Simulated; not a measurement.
# AsN (singlet): PBE, BLYP, r2SCAN, B97M-V, PBE0, B3LYP, wB97M-V, B2PLYP over vertical spin and charge gaps, def2-QZVPP

Aim: run AsN (singlet) with these functionals over vertical spin and charge gaps, and hold them against the top wave-function level at the same points.

Program: an electronic-structure code, Gaussian basis. Level of theory: def2-QZVPP, all electrons in the functionals, frozen cores in the correlation of double hybrids and RPA. These are calculated values, not measurements.

The runs, in order: PBE, BLYP, r2SCAN, B97M-V, PBE0, B3LYP, wB97M-V, B2PLYP, at charge 0, singlet; charge 0, triplet; charge 1, doublet.

6 further runs of the same task are left out: 6 set aside as unsound or not needed.

**1. The geometry**

The geometry is a PBE0/def2-TZVP stationary point (not a proven minimum). No spin-orbit coupling is included. The filled d shell of As may be among the frozen orbitals whatever the setting's name suggests; the logs give the count.

2 atoms, charge 0, spin multiplicity 1.

Atoms are counted from 1 here; the program's logs count them from 0.

Bond lengths: N1–As2 1.603 Å.

As a file:

```xyz
2
charge 0, multiplicity 1
N     0.0000    0.0000    0.0000
As    0.0000    0.0000    1.6034
```

No dispersion term is added; B97M-V, wB97M-V hold VV10 nonlocal correlation. B3LYP takes the VWN-RPA correlation.

The geometry shown and the zero of energy belong to the point charge 0, singlet. The yardstick, RCCSD(T), and other wave-function levels (R restricted, U unrestricted, valence and pair active spaces) come from earlier runs.

**2. PBE, charge 0, singlet**

Contents of in.yaml:

```yaml
crystal:
  periodic: [false, false, false]
  atoms:
    - {symbol: N, position_ang: [0.000000, 0.000000, 0.000000]}
    - {symbol: As, position_ang: [0.000000, 0.000000, 1.603400]}
basis:
  gaussian: {orbitals: "def2-QZVPP.json"}
magnetization: {spin_polarized: true, initial_magnetization: 0}
hamiltonian: {xc: {name: PBE}}
output: {orbitals: {seedname: orbitals}}
```

Run with:

```console
$ dft run in.yaml --threads 1 --pin off --events-out ev --progress --plain --max-ram 2393MiB
```

The program printed:

```text
Functional definition: PBE
  name "PBE"
  cite "Perdew, Burke & Ernzerhof, Phys. Rev. Lett. 77, 3865 (1996) doi:10.1103/PhysRevLett.77.3865"
  parent pbe
  parameter kappa = 0.804
  parameter beta = 0.06672455060314922
  exchange = pbe_x(kappa = kappa, mu = beta*pi^2/3)
  correlation = pbe_c(beta = beta)
658 factors; their error is unknown
mean field evaluation 1: about -62300.8855 eV, gradient 6.9e1 eV
mean field evaluation 2: about -62127.2003 eV, gradient 1.5e2 eV
mean field evaluation 4: about -62319.1466 eV, gradient 2.3e1 eV
mean field evaluation 8: about -62321.1394 eV, gradient 7.5e-1 eV
mean field evaluation 16: about -62321.1366 eV, gradient 8.1e-5 eV
mean field -62321.13659218 eV, -2290.2595269791 hartree, gradient 8.9e-6 eV, S^2 0.000000; 0 other end points of the search recorded, 0 dependent functions left out
reference -62321.13662045 eV, -2290.2595280179 hartree; 20, 20 occupied and 126, 126 virtual orbitals, 658 factors
Total energy: -62321.13662045 eV, -2290.2595280179 hartree
```

Run time: 2.9 s. Hardware: 1 thread of Arm Neoverse V1, shared host.

From the report: ⟨S²⟩ of the determinant 0.000 (pure singlet: 0.00).

**3. PBE, charge 0, triplet**

Edit in.yaml of step 2 so:

```diff
@@ -7,3 +7,3 @@
   gaussian: {orbitals: "def2-QZVPP.json"}
-magnetization: {spin_polarized: true, initial_magnetization: 0}
+magnetization: {spin_polarized: true, initial_magnetization: 2}
 hamiltonian: {xc: {name: PBE}}
```

The command is unchanged.

The program printed (excerpt; [...] marks lines left out):

```text
Functional definition: PBE
  name "PBE"
  cite "Perdew, Burke & Ernzerhof, Phys. Rev. Lett. 77, 3865 (1996) doi:10.1103/PhysRevLett.77.3865"
  parent pbe
[...]
658 factors; their error is unknown
[...]
mean field -62317.74607863 eV, -2290.1349279043 hartree, gradient 6.8e-6 eV, S^2 2.006428; 11 other end points of the search recorded, 0 dependent functions left out
reference -62317.74610873 eV, -2290.1349290104 hartree; 21, 19 occupied and 125, 127 virtual orbitals, 658 factors
Total energy: -62317.74610873 eV, -2290.1349290104 hartree
```

Run time: 23 s. Hardware: 1 thread of Arm Neoverse V1, shared host; peak memory 0.27 GiB.

From the report: ⟨S²⟩ of the determinant 2.006 (pure triplet: 2.00).

From charge 0, singlet: +3.391 eV.

**4. PBE, charge 1, doublet**

Edit in.yaml of step 3 so:

```diff
@@ -7,3 +7,4 @@
   gaussian: {orbitals: "def2-QZVPP.json"}
-magnetization: {spin_polarized: true, initial_magnetization: 2}
+total_charge: 1
+magnetization: {spin_polarized: true, initial_magnetization: 1}
 hamiltonian: {xc: {name: PBE}}
```

The command is unchanged.

The program printed:

```text
Functional definition: PBE
  name "PBE"
  cite "Perdew, Burke & Ernzerhof, Phys. Rev. Lett. 77, 3865 (1996) doi:10.1103/PhysRevLett.77.3865"
  parent pbe
  parameter kappa = 0.804
  parameter beta = 0.06672455060314922
  exchange = pbe_x(kappa = kappa, mu = beta*pi^2/3)
  correlation = pbe_c(beta = beta)
658 factors; their error is unknown
mean field evaluation 1: about -62263.9588 eV, gradient 1.0e2 eV
mean field evaluation 2: about -62069.4616 eV, gradient 1.6e2 eV
mean field evaluation 4: about -62293.7010 eV, gradient 6.1e1 eV
mean field evaluation 8: about -62309.9611 eV, gradient 2.7e0 eV
mean field evaluation 16: about -62309.9715 eV, gradient 1.3e-3 eV
mean field evaluation 32: about -62309.5652 eV, gradient 1.3e-3 eV
mean field -62309.97147167 eV, -2289.8492163683 hartree, gradient 7.3e-6 eV, S^2 0.768829; 4 other end points of the search recorded, 0 dependent functions left out
reference -62309.97150291 eV, -2289.8492175164 hartree; 20, 19 occupied and 126, 127 virtual orbitals, 658 factors
Total energy: -62309.97150291 eV, -2289.8492175164 hartree
```

Wall time 9 s (1 thread of Arm Neoverse V1, shared host).

From the report: ⟨S²⟩ of the determinant 0.769 (pure doublet: 0.75).

From charge 0, singlet: +11.165 eV.

**5. BLYP, charge 0, singlet**

Contents of in.yaml:

```yaml
crystal:
  periodic: [false, false, false]
  atoms:
    - {symbol: N, position_ang: [0.000000, 0.000000, 0.000000]}
    - {symbol: As, position_ang: [0.000000, 0.000000, 1.603400]}
basis:
  gaussian: {orbitals: "def2-QZVPP.json"}
magnetization: {spin_polarized: true, initial_magnetization: 0}
hamiltonian: {xc: {name: BLYP}}
```

Same command.

The program printed:

```text
Functional definition: BLYP
  name "BLYP"
  cite "Becke, Phys. Rev. A 38, 3098 (1988) doi:10.1103/PhysRevA.38.3098"
  cite "Lee, Yang & Parr, Phys. Rev. B 37, 785 (1988) doi:10.1103/PhysRevB.37.785"
  parameter beta = 0.0042
  parameter a = 0.04918
  parameter b = 0.132
  parameter c = 0.2533
  parameter d = 0.349
  exchange = b88_x(beta = beta)
  correlation = lyp_c(a = a, b = b, c = c, d = d)
658 factors; their error is unknown
mean field evaluation 1: about -62311.2395 eV, gradient 7.3e1 eV
mean field evaluation 2: about -62128.8043 eV, gradient 1.5e2 eV
mean field evaluation 4: about -62330.2988 eV, gradient 2.8e1 eV
mean field evaluation 8: about -62333.3114 eV, gradient 7.5e-1 eV
mean field evaluation 16: about -62333.3083 eV, gradient 4.7e-5 eV
mean field -62333.30833647 eV, -2290.7068303313 hartree, gradient 4.7e-5 eV, S^2 0.000000; 0 other end points of the search recorded, 0 dependent functions left out
reference -62333.30856886 eV, -2290.7068388717 hartree; 20, 20 occupied and 126, 126 virtual orbitals, 658 factors
Total energy: -62333.30856886 eV, -2290.7068388717 hartree
```

Wall time 2.6 s (1 thread of Arm Neoverse V1, shared host).

From the report: ⟨S²⟩ of the determinant 0.000 (pure singlet: 0.00).

**6. BLYP, charge 0, triplet**

Edit in.yaml of step 5 so:

```diff
@@ -7,3 +7,3 @@
   gaussian: {orbitals: "def2-QZVPP.json"}
-magnetization: {spin_polarized: true, initial_magnetization: 0}
+magnetization: {spin_polarized: true, initial_magnetization: 2}
 hamiltonian: {xc: {name: BLYP}}
```

Same command.

The program printed (excerpt; [...] marks lines left out):

```text
Functional definition: BLYP
  name "BLYP"
  cite "Becke, Phys. Rev. A 38, 3098 (1988) doi:10.1103/PhysRevA.38.3098"
  cite "Lee, Yang & Parr, Phys. Rev. B 37, 785 (1988) doi:10.1103/PhysRevB.37.785"
[...]
658 factors; their error is unknown
[...]
mean field -62329.86309205 eV, -2290.5802199342 hartree, gradient 2.0e-6 eV, S^2 2.005944; 11 other end points of the search recorded, 0 dependent functions left out
reference -62329.86332544 eV, -2290.5802285112 hartree; 21, 19 occupied and 125, 127 virtual orbitals, 658 factors
Total energy: -62329.86332544 eV, -2290.5802285112 hartree
```

Run time: 23 s. Hardware: 1 thread of Arm Neoverse V1, shared host; peak memory 0.27 GiB.

From the report: ⟨S²⟩ of the determinant 2.006 (pure triplet: 2.00).

From charge 0, singlet: +3.445 eV.

**7. BLYP, charge 1, doublet**

Edit in.yaml of step 6 so:

```diff
@@ -7,3 +7,4 @@
   gaussian: {orbitals: "def2-QZVPP.json"}
-magnetization: {spin_polarized: true, initial_magnetization: 2}
+total_charge: 1
+magnetization: {spin_polarized: true, initial_magnetization: 1}
 hamiltonian: {xc: {name: BLYP}}
```

Launched as before.

The program printed:

```text
Functional definition: BLYP
  name "BLYP"
  cite "Becke, Phys. Rev. A 38, 3098 (1988) doi:10.1103/PhysRevA.38.3098"
  cite "Lee, Yang & Parr, Phys. Rev. B 37, 785 (1988) doi:10.1103/PhysRevB.37.785"
  parameter beta = 0.0042
  parameter a = 0.04918
  parameter b = 0.132
  parameter c = 0.2533
  parameter d = 0.349
  exchange = b88_x(beta = beta)
  correlation = lyp_c(a = a, b = b, c = c, d = d)
658 factors; their error is unknown
mean field evaluation 1: about -62273.8323 eV, gradient 1.1e2 eV
mean field evaluation 2: about -62076.1478 eV, gradient 1.6e2 eV
mean field evaluation 4: about -62303.9920 eV, gradient 6.6e1 eV
mean field evaluation 8: about -62322.2128 eV, gradient 3.9e0 eV
mean field evaluation 16: about -62322.2476 eV, gradient 9.0e-4 eV
mean field evaluation 32: about -62321.8648 eV, gradient 1.4e-3 eV
mean field -62322.24762298 eV, -2290.3003566077 hartree, gradient 4.7e-6 eV, S^2 0.766483; 4 other end points of the search recorded, 0 dependent functions left out
reference -62322.24786292 eV, -2290.3003654253 hartree; 20, 19 occupied and 126, 127 virtual orbitals, 658 factors
Total energy: -62322.24786292 eV, -2290.3003654253 hartree
```

Wall time 9.5 s (1 thread of Arm Neoverse V1, shared host).

From the report: ⟨S²⟩ of the determinant 0.766 (pure doublet: 0.75).

From charge 0, singlet: +11.061 eV.

**8. r2SCAN, charge 0, singlet**

Contents of in.yaml:

```yaml
crystal:
  periodic: [false, false, false]
  atoms:
    - {symbol: N, position_ang: [0.000000, 0.000000, 0.000000]}
    - {symbol: As, position_ang: [0.000000, 0.000000, 1.603400]}
basis:
  gaussian: {orbitals: "def2-QZVPP.json"}
magnetization: {spin_polarized: true, initial_magnetization: 0}
hamiltonian: {xc: {name: r2SCAN}}
```

Launched as before.

The program printed:

```text
Functional definition: r2SCAN
  name "r2SCAN"
  cite "Furness, Kaplan, Ning, Perdew & Sun, J. Phys. Chem. Lett. 11, 8208 (2020) doi:10.1021/acs.jpclett.0c02405"
  cite "Furness, Kaplan, Ning, Perdew & Sun, J. Phys. Chem. Lett. 11, 9248 (2020) doi:10.1021/acs.jpclett.0c03077"
  parent r2scan
  parameter k0 = 0.174
  parameter k1 = 0.065
  parameter a1 = 4.9479
  exchange = r2scan_x(k0 = k0, k1 = k1, a1 = a1)
  correlation = r2scan_c
658 factors; their error is unknown
mean field evaluation 1: about -62313.5461 eV, gradient 6.2e1 eV
mean field evaluation 2: about -62194.2235 eV, gradient 1.3e2 eV
mean field evaluation 4: about -62330.1766 eV, gradient 9.8e0 eV
mean field evaluation 8: about -62330.5377 eV, gradient 6.3e-2 eV
mean field evaluation 16: about -62330.5345 eV, gradient 1.5e-5 eV
mean field -62330.53445258 eV, -2290.6048919786 hartree, gradient 1.5e-5 eV, S^2 0.000000; 1 other end points of the search recorded, 0 dependent functions left out
reference -62330.53446342 eV, -2290.6048923769 hartree; 20, 20 occupied and 126, 126 virtual orbitals, 658 factors
Total energy: -62330.53446342 eV, -2290.6048923769 hartree
```

Wall time 7 s (1 thread of Arm Neoverse V1, shared host).

From the report: ⟨S²⟩ of the determinant 0.000 (pure singlet: 0.00).

**9. r2SCAN, charge 0, triplet**

Edit in.yaml of step 8 so:

```diff
@@ -7,3 +7,3 @@
   gaussian: {orbitals: "def2-QZVPP.json"}
-magnetization: {spin_polarized: true, initial_magnetization: 0}
+magnetization: {spin_polarized: true, initial_magnetization: 2}
 hamiltonian: {xc: {name: r2SCAN}}
```

Same command.

The program printed (excerpt; [...] marks lines left out):

```text
Functional definition: r2SCAN
  name "r2SCAN"
  cite "Furness, Kaplan, Ning, Perdew & Sun, J. Phys. Chem. Lett. 11, 8208 (2020) doi:10.1021/acs.jpclett.0c02405"
  cite "Furness, Kaplan, Ning, Perdew & Sun, J. Phys. Chem. Lett. 11, 9248 (2020) doi:10.1021/acs.jpclett.0c03077"
  parent r2scan
[...]
658 factors; their error is unknown
[...]
mean field -62327.45317159 eV, -2290.4916569909 hartree, gradient 1.4e-6 eV, S^2 2.014882; 10 other end points of the search recorded, 0 dependent functions left out
reference -62327.45318283 eV, -2290.4916574038 hartree; 21, 19 occupied and 125, 127 virtual orbitals, 658 factors
Total energy: -62327.45318283 eV, -2290.4916574038 hartree
```

It took 54 s on 1 thread of Arm Neoverse V1, shared host; peak memory 0.31 GiB.

From the report: ⟨S²⟩ of the determinant 2.015 (pure triplet: 2.00).

From charge 0, singlet: +3.081 eV.

**10. r2SCAN, charge 1, doublet**

Edit in.yaml of step 9 so:

```diff
@@ -7,3 +7,4 @@
   gaussian: {orbitals: "def2-QZVPP.json"}
-magnetization: {spin_polarized: true, initial_magnetization: 2}
+total_charge: 1
+magnetization: {spin_polarized: true, initial_magnetization: 1}
 hamiltonian: {xc: {name: r2SCAN}}
```

The command is unchanged.

The program printed (excerpt; [...] marks lines left out):

```text
Functional definition: r2SCAN
  name "r2SCAN"
  cite "Furness, Kaplan, Ning, Perdew & Sun, J. Phys. Chem. Lett. 11, 8208 (2020) doi:10.1021/acs.jpclett.0c02405"
  cite "Furness, Kaplan, Ning, Perdew & Sun, J. Phys. Chem. Lett. 11, 9248 (2020) doi:10.1021/acs.jpclett.0c03077"
  parent r2scan
[...]
658 factors; their error is unknown
[...]
mean field -62319.35627163 eV, -2290.1941014055 hartree, gradient 4.6e-6 eV, S^2 0.825111; 6 other end points of the search recorded, 0 dependent functions left out
reference -62319.35628286 eV, -2290.1941018183 hartree; 20, 19 occupied and 126, 127 virtual orbitals, 658 factors
Total energy: -62319.35628286 eV, -2290.1941018183 hartree
```

It took 31 s on 1 thread of Arm Neoverse V1, shared host; peak memory 0.28 GiB.

From the report: ⟨S²⟩ of the determinant 0.825 (pure doublet: 0.75).

From charge 0, singlet: +11.178 eV.

**11. B97M-V, charge 0, singlet**

Contents of in.yaml:

```yaml
crystal:
  periodic: [false, false, false]
  atoms:
    - {symbol: N, position_ang: [0.000000, 0.000000, 0.000000]}
    - {symbol: As, position_ang: [0.000000, 0.000000, 1.603400]}
basis:
  gaussian: {orbitals: "def2-QZVPP.json"}
magnetization: {spin_polarized: true, initial_magnetization: 0}
hamiltonian: {xc: {name: B97M-V}}
```

The command is unchanged.

The program printed (excerpt; [...] marks lines left out):

```text
Functional definition: B97M-V
  name "B97M-V"
  cite "Mardirossian & Head-Gordon, J. Chem. Phys. 142, 074111 (2015) doi:10.1063/1.4907719"
  cite "Becke, J. Chem. Phys. 107, 8554 (1997) doi:10.1063/1.475007"
  cite "Vydrov & Van Voorhis, J. Chem. Phys. 133, 244103 (2010) doi:10.1063/1.3521275"
  # Of w^i u^j: cxij and so on, Table III.
[...]
  gx(w, u) = cx00 + cx01*u + cx02*u^2 + (cx10 + cx11*u)*w
  gss(w, u) = css00 + css02*u^2 + css10*w + (css32*w^3 + css42*w^4)*u^2
  gos(w, u) = cos00 + cos01*u + cos03*u^3 + cos10*w + cos32*w^3*u^2
[...]
      + integral(e_c_pw_mod_opposite_spin*gos(b97_w_opposite, b97_u_opposite)) + vv10(b, c)
658 factors; their error is unknown
[...]
mean field -62319.93399876 eV, -2290.2153324859 hartree, gradient 6.0e-6 eV, S^2 0.000000; 1 other end points of the search recorded, 0 dependent functions left out
reference -62319.93403951 eV, -2290.2153339835 hartree; 20, 20 occupied and 126, 126 virtual orbitals, 658 factors
Total energy: -62319.93403951 eV, -2290.2153339835 hartree
```

Wall time 9.5 s (1 thread of Arm Neoverse V1, shared host).

From the report: ⟨S²⟩ of the determinant 0.000 (pure singlet: 0.00).

**12. B97M-V, charge 0, triplet**

Edit in.yaml of step 11 so:

```diff
@@ -7,3 +7,3 @@
   gaussian: {orbitals: "def2-QZVPP.json"}
-magnetization: {spin_polarized: true, initial_magnetization: 0}
+magnetization: {spin_polarized: true, initial_magnetization: 2}
 hamiltonian: {xc: {name: B97M-V}}
```

Launched as before.

The program printed (excerpt; [...] marks lines left out):

```text
Functional definition: B97M-V
  name "B97M-V"
  cite "Mardirossian & Head-Gordon, J. Chem. Phys. 142, 074111 (2015) doi:10.1063/1.4907719"
  cite "Becke, J. Chem. Phys. 107, 8554 (1997) doi:10.1063/1.475007"
  cite "Vydrov & Van Voorhis, J. Chem. Phys. 133, 244103 (2010) doi:10.1063/1.3521275"
  # Of w^i u^j: cxij and so on, Table III.
[...]
  gx(w, u) = cx00 + cx01*u + cx02*u^2 + (cx10 + cx11*u)*w
  gss(w, u) = css00 + css02*u^2 + css10*w + (css32*w^3 + css42*w^4)*u^2
  gos(w, u) = cos00 + cos01*u + cos03*u^3 + cos10*w + cos32*w^3*u^2
[...]
      + integral(e_c_pw_mod_opposite_spin*gos(b97_w_opposite, b97_u_opposite)) + vv10(b, c)
658 factors; their error is unknown
[...]
mean field -62316.82632052 eV, -2290.1011274172 hartree, gradient 6.4e-6 eV, S^2 2.013027; 10 other end points of the search recorded, 0 dependent functions left out
reference -62316.82636333 eV, -2290.1011289904 hartree; 21, 19 occupied and 125, 127 virtual orbitals, 658 factors
Total energy: -62316.82636333 eV, -2290.1011289904 hartree
```

Wall time 72 s (1 thread of Arm Neoverse V1, shared host); peak memory 0.33 GiB.

From the report: ⟨S²⟩ of the determinant 2.013 (pure triplet: 2.00).

From charge 0, singlet: +3.108 eV.

**13. B97M-V, charge 1, doublet**

Edit in.yaml of step 12 so:

```diff
@@ -7,3 +7,4 @@
   gaussian: {orbitals: "def2-QZVPP.json"}
-magnetization: {spin_polarized: true, initial_magnetization: 2}
+total_charge: 1
+magnetization: {spin_polarized: true, initial_magnetization: 1}
 hamiltonian: {xc: {name: B97M-V}}
```

The command is unchanged.

The program printed (excerpt; [...] marks lines left out):

```text
Functional definition: B97M-V
  name "B97M-V"
  cite "Mardirossian & Head-Gordon, J. Chem. Phys. 142, 074111 (2015) doi:10.1063/1.4907719"
  cite "Becke, J. Chem. Phys. 107, 8554 (1997) doi:10.1063/1.475007"
  cite "Vydrov & Van Voorhis, J. Chem. Phys. 133, 244103 (2010) doi:10.1063/1.3521275"
  # Of w^i u^j: cxij and so on, Table III.
[...]
  gx(w, u) = cx00 + cx01*u + cx02*u^2 + (cx10 + cx11*u)*w
  gss(w, u) = css00 + css02*u^2 + css10*w + (css32*w^3 + css42*w^4)*u^2
  gos(w, u) = cos00 + cos01*u + cos03*u^3 + cos10*w + cos32*w^3*u^2
[...]
      + integral(e_c_pw_mod_opposite_spin*gos(b97_w_opposite, b97_u_opposite)) + vv10(b, c)
658 factors; their error is unknown
[...]
mean field -62308.80370836 eV, -2289.8063018580 hartree, gradient 8.6e-6 eV, S^2 0.815254; 4 other end points of the search recorded, 0 dependent functions left out
reference -62308.80375385 eV, -2289.8063035297 hartree; 20, 19 occupied and 126, 127 virtual orbitals, 658 factors
Total energy: -62308.80375385 eV, -2289.8063035297 hartree
```

Run time: 49 s. Hardware: 1 thread of Arm Neoverse V1, shared host; peak memory 0.33 GiB.

From the report: ⟨S²⟩ of the determinant 0.815 (pure doublet: 0.75).

From charge 0, singlet: +11.130 eV.

**14. PBE0, charge 0, singlet**

Contents of in.yaml:

```yaml
crystal:
  periodic: [false, false, false]
  atoms:
    - {symbol: N, position_ang: [0.000000, 0.000000, 0.000000]}
    - {symbol: As, position_ang: [0.000000, 0.000000, 1.603400]}
basis:
  gaussian: {orbitals: "def2-QZVPP.json"}
magnetization: {spin_polarized: true, initial_magnetization: 0}
hamiltonian: {xc: {name: PBE0}}
output: {orbitals: {seedname: orbitals}}
```

Launched as before.

The program printed:

```text
Functional definition: PBE0
  name "PBE0"
  cite "Adamo & Barone, J. Chem. Phys. 110, 6158 (1999) doi:10.1063/1.478522"
  cite "Perdew, Burke & Ernzerhof, Phys. Rev. Lett. 77, 3865 (1996) doi:10.1103/PhysRevLett.77.3865"
  parent pbe
  parameter a = 0.25
  parameter kappa = 0.804
  parameter beta = 0.06672455060314922
  exchange = (1 - a)*pbe_x(kappa = kappa, mu = beta*pi^2/3) + a*exact_x
  correlation = pbe_c(beta = beta)
727 factors; their error is unknown
mean field evaluation 1: about -62308.3821 eV, gradient 5.6e1 eV
mean field evaluation 2: about -62212.9790 eV, gradient 1.2e2 eV
mean field evaluation 4: about -62322.1093 eV, gradient 5.4e0 eV
mean field evaluation 8: about -62322.2037 eV, gradient 5.8e-2 eV
mean field evaluation 16: about -62322.3432 eV, gradient 6.1e-5 eV
mean field -62322.34324274 eV, -2290.3038705692 hartree, gradient 1.7e-5 eV, S^2 0.000000; 1 other end points of the search recorded, 0 dependent functions left out
reference -62322.34326428 eV, -2290.3038713608 hartree; 20, 20 occupied and 126, 126 virtual orbitals, 727 factors
Total energy: -62322.34326428 eV, -2290.3038713608 hartree
```

Run time: 5 s. Hardware: 1 thread of Arm Neoverse V1, shared host; peak memory 0.27 GiB.

From the report: ⟨S²⟩ of the determinant 0.000 (pure singlet: 0.00).

**15. PBE0, charge 0, triplet**

Edit in.yaml of step 14 so:

```diff
@@ -7,3 +7,3 @@
   gaussian: {orbitals: "def2-QZVPP.json"}
-magnetization: {spin_polarized: true, initial_magnetization: 0}
+magnetization: {spin_polarized: true, initial_magnetization: 2}
 hamiltonian: {xc: {name: PBE0}}
```

The command is unchanged.

The program printed:

```text
Functional definition: PBE0
  name "PBE0"
  cite "Adamo & Barone, J. Chem. Phys. 110, 6158 (1999) doi:10.1063/1.478522"
  cite "Perdew, Burke & Ernzerhof, Phys. Rev. Lett. 77, 3865 (1996) doi:10.1103/PhysRevLett.77.3865"
  parent pbe
  parameter a = 0.25
  parameter kappa = 0.804
  parameter beta = 0.06672455060314922
  exchange = (1 - a)*pbe_x(kappa = kappa, mu = beta*pi^2/3) + a*exact_x
  correlation = pbe_c(beta = beta)
727 factors; their error is unknown
mean field evaluation 1: about -62309.2726 eV, gradient 4.7e1 eV
mean field evaluation 2: about -62247.0528 eV, gradient 1.1e2 eV
mean field evaluation 4: about -62318.7721 eV, gradient 3.5e0 eV
mean field evaluation 8: about -62318.8199 eV, gradient 1.2e-1 eV
mean field evaluation 16: about -62318.9609 eV, gradient 1.5e-3 eV
mean field evaluation 32: about -62319.3368 eV, gradient 1.3e-5 eV
mean field -62319.33681786 eV, -2290.1933864926 hartree, gradient 1.0e-5 eV, S^2 2.011010; 3 other end points of the search recorded, 0 dependent functions left out
reference -62319.33684078 eV, -2290.1933873350 hartree; 21, 19 occupied and 125, 127 virtual orbitals, 727 factors
Total energy: -62319.33684078 eV, -2290.1933873350 hartree
```

It took 21 s on 1 thread of Arm Neoverse V1, shared host; peak memory 0.36 GiB.

From the report: ⟨S²⟩ of the determinant 2.011 (pure triplet: 2.00).

From charge 0, singlet: +3.006 eV.

[end of part 1 of 2]
